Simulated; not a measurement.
**H₂BrO (doublet): correlated methods under varied settings at distance O1–H3 along a hydrogen transfer = 0.960 Å**

What do other methods and options give for H₂BrO (doublet) at this geometry, and how long do they take?

Method: the settings change from run to run; program: unnamed code, Gaussian basis.

8 further runs of the same task are left out: 1 for a mislabelled method, 2 for a known fault of the program, 5 that didn't finish.

## 1. The system

The geometry derives from fragments relaxed apart (PBE0/def2-TZVP) and kept rigid, so it is no stationary point. A hydrogen atom is moved between rigid fragments. No spin-orbit coupling is included. The filled d shell of Br may be among the frozen orbitals whatever the setting's name suggests; the logs give the count.

4 atoms, charge 0, spin multiplicity 2.

Atoms are counted from 1 here; the program's logs count them from 0.

Bond lengths: O1–H2 0.960 Å, O1–H3 0.960 Å. Angles: H2–O1–H3 105.1°.

## 2. MRCISD+Q(relaxed)(1,3)/STO-3G

The input, in.yaml:

```yaml
crystal:
  periodic: [false, false, false]
  atoms:
    - {symbol: O, position_ang: [-0.966305, -0.231644, 0.000000]}
    - {symbol: H, position_ang: [-1.215614, 0.694932, 0.000000]}
    - {symbol: H, position_ang: [-0.006776, -0.231644, 0.000000]}
    - {symbol: Br, position_ang: [2.188695, -0.231644, 0.000000]}
basis:
  gaussian: {orbitals: STO-3G}
magnetization: {spin_polarized: false, initial_magnetization: 1}
correlation: {method: fic_mrcisd_q_relaxed, electrons: all, active_space: {window: {electrons: 1, orbitals: 3}}}
```

Run with:

```
> dft run in.yaml --threads 1 --pin off --events-out ev --progress --plain --max-ram 2393MiB
```

The program printed, cut to the lines that bear on the results:

```text
Functional definition: HF
  name "HF"
  cite "Fock, Z. Phys. 61, 126 (1930) doi:10.1007/BF01340294"
  parent pbe
[...]
265 factors; integrals over basis functions are off by at most 2.1e-5 eV
[...]
mean field -71282.89074944 eV, -2619.5979177633 hartree, gradient 3.8e-6 eV, S^2 0.750000; 10 other end points of the search recorded, 0 dependent functions left out
reference -71282.89074944 eV, -2619.5979177633 hartree; 23, 22 occupied and 2, 3 virtual orbitals, 265 factors
state -71282.89074944 eV, -2619.5979177633 hartree
contracted CI cycle   1: correlation 0.00000000 eV, 0.0000000000 hartree, residual 8.66e0 eV
contracted CI cycle   2: correlation -1.25706503 eV, -0.0461962878 hartree, residual 1.80e0 eV
contracted CI cycle   3: correlation -1.29976468 eV, -0.0477654710 hartree, residual 6.46e-1 eV
contracted CI cycle   4: correlation -1.30181217 eV, -0.0478407148 hartree, residual 1.46e-1 eV
contracted CI cycle   5: correlation -1.30193185 eV, -0.0478451131 hartree, residual 4.68e-2 eV
contracted CI cycle   6: correlation -1.30194484 eV, -0.0478455904 hartree, residual 9.52e-3 eV
contracted CI cycle   7: correlation -1.30194616 eV, -0.0478456388 hartree, residual 7.36e-3 eV
contracted CI cycle   8: correlation -1.30194661 eV, -0.0478456553 hartree, residual 3.41e-3 eV
contracted CI cycle   9: correlation -1.30194670 eV, -0.0478456589 hartree, residual 1.15e-3 eV
state -71282.89074944 eV, -2619.5979177633 hartree; corrected -71284.22534299 eV, -2619.6469631716 hartree
Total energy: -71284.22534299 eV, -2619.6469631716 hartree
```

It took 1 s on 1 thread of Arm Neoverse V2, shared host.

From the report: 1 determinant; active occupations 1.00, 0.00, 0.00.

## 3. MRCISD+Q(relaxed)(15,8)/STO-3G

in.yaml, as its differences from that of step 2:

```diff
@@ -10,2 +10,2 @@
 magnetization: {spin_polarized: false, initial_magnetization: 1}
-correlation: {method: fic_mrcisd_q_relaxed, electrons: all, active_space: {window: {electrons: 1, orbitals: 3}}}
+correlation: {method: fic_mrcisd_q_relaxed, electrons: all, active_space: {window: {electrons: 15, orbitals: 8}}}
```

The command is unchanged.

The program printed, cut to the lines that bear on the results:

```text
Functional definition: HF
  name "HF"
  cite "Fock, Z. Phys. 61, 126 (1930) doi:10.1007/BF01340294"
  parent pbe
[...]
265 factors; integrals over basis functions are off by at most 2.1e-5 eV
[...]
mean field -71282.89074944 eV, -2619.5979177633 hartree, gradient 3.8e-6 eV, S^2 0.750000; 10 other end points of the search recorded, 0 dependent functions left out
reference -71282.89074944 eV, -2619.5979177633 hartree; 23, 22 occupied and 2, 3 virtual orbitals, 265 factors
state -71282.89074944 eV, -2619.5979177633 hartree
contracted CI cycle   1: correlation 0.00000000 eV, 0.0000000000 hartree, residual 8.66e0 eV
contracted CI cycle   2: correlation -1.26067645 eV, -0.0463290051 hartree, residual 1.82e0 eV
contracted CI cycle   3: correlation -1.29977617 eV, -0.0477658932 hartree, residual 7.16e-1 eV
contracted CI cycle   4: correlation -1.30178298 eV, -0.0478396423 hartree, residual 1.19e-1 eV
contracted CI cycle   5: correlation -1.30192025 eV, -0.0478446866 hartree, residual 4.97e-2 eV
contracted CI cycle   6: correlation -1.30194492 eV, -0.0478455933 hartree, residual 2.25e-2 eV
contracted CI cycle   7: correlation -1.30194657 eV, -0.0478456539 hartree, residual 4.34e-3 eV
contracted CI cycle   8: correlation -1.30194670 eV, -0.0478456586 hartree, residual 1.40e-3 eV
state -71282.89074944 eV, -2619.5979177633 hartree; corrected -71284.22532222 eV, -2619.6469624081 hartree
Total energy: -71284.22532222 eV, -2619.6469624081 hartree
```

Run time: 1.8 s. Hardware: 1 thread of Arm Neoverse V2, shared host.

From the report: 2 determinants; active occupations 2.00, 2.00, 2.00, 2.00, 2.00, 2.00, 2.00, 1.00.

## 4. CCSDT on UHF/6-31G

The input, in.yaml:

```yaml
crystal:
  periodic: [false, false, false]
  atoms:
    - {symbol: O, position_ang: [-0.966305, -0.231644, 0.000000]}
    - {symbol: H, position_ang: [-1.215614, 0.694932, 0.000000]}
    - {symbol: H, position_ang: [-0.006776, -0.231644, 0.000000]}
    - {symbol: Br, position_ang: [2.188695, -0.231644, 0.000000]}
basis:
  gaussian: {orbitals: 6-31G, point_charges: [{charge: -1.00, position_ang: [5.176, 0.257, -0.807]}]}
magnetization: {spin_polarized: true, initial_magnetization: 1}
correlation: {method: ccsdt, electrons: outside_noble_gas}
accuracy: high
```

Same command.

The program printed, cut to the lines that bear on the results:

```text
Functional definition: HF
  name "HF"
  cite "Fock, Z. Phys. 61, 126 (1930) doi:10.1007/BF01340294"
  parent pbe
[...]
649 factors; integrals over basis functions are off by at most 5.5e-9 eV
[...]
mean field -72056.66854390 eV, -2648.0337272242 hartree, gradient 4.8e-8 eV, S^2 0.751658; 10 other end points of the search recorded, 0 dependent functions left out
determinant -72056.66854390 eV, -2648.0337272242 hartree, with singles and doubles -72061.18816976 eV, -2648.1998204110 hartree
determinant -72056.34781914 eV, -2648.0219408065 hartree, with singles and doubles -72060.84696957 eV, -2648.1872815354 hartree
determinant -72056.66854390 eV, -2648.0337272242 hartree, with singles and doubles -72061.21144386 eV, -2648.2006757183 hartree
determinant -72056.34781914 eV, -2648.0219408065 hartree, with singles and doubles -72060.86616530 eV, -2648.1879869654 hartree
15 core orbitals not correlated: weight in the atoms' cores, before any rotation towards them, 1.000 or more for the frozen orbitals, at most 0.000 for the correlated occupied ones
reference -72056.66854390 eV, -2648.0337272242 hartree; 8, 7 occupied and 19, 20 virtual orbitals, 649 factors
second order -4.22270259 eV of doubles, -0.00000000 eV of singles
cycle   1  -4.38982931 eV  change   -1.7e-1 eV  update   4.5e-2
[...]
cycle  45  -4.58772720 eV  change   7.6e-11 eV  update   1.3e-9
Total energy: -72061.25627110 eV, -2648.2023230889 hartree
```

Wall time 28 s (1 thread of Arm Neoverse V2, shared host).

From the report: ⟨S²⟩ of the determinant 0.752 (pure doublet: 0.75); correlation -4.5877 eV; T1 0.007; largest double amplitude 0.05.

## 5. The runs in one table

| level | correlated | functions | energy (eV) | time |
| --- | --- | --- | --- | --- |
| MRCISD+Q(relaxed)(1,3)/STO-3G | all | 25 | -71284.2253 | 1 s |
| MRCISD+Q(relaxed)(15,8)/STO-3G | all | 25 | -71284.2253 | 1.8 s |
| CCSDT on UHF/6-31G (beside a point charge) | outside noble gas | 42 | -72061.2563 | 28 s |

## 6. What came out

| quantity | value |
| --- | --- |
| runs | 3 |
| quickest | MRCISD+Q(relaxed)(1,3)/STO-3G, 1 s |
| slowest | CCSDT on UHF/6-31G (beside a point charge), 28 s |

In words: Total energies in different bases, with other cores or another treatment of relativity can't be set against each other. CCSDT on UHF/6-31G (beside a point charge) took 27 times as long as MRCISD+Q(relaxed)(1,3)/STO-3G; the jobs differ in more than the method.
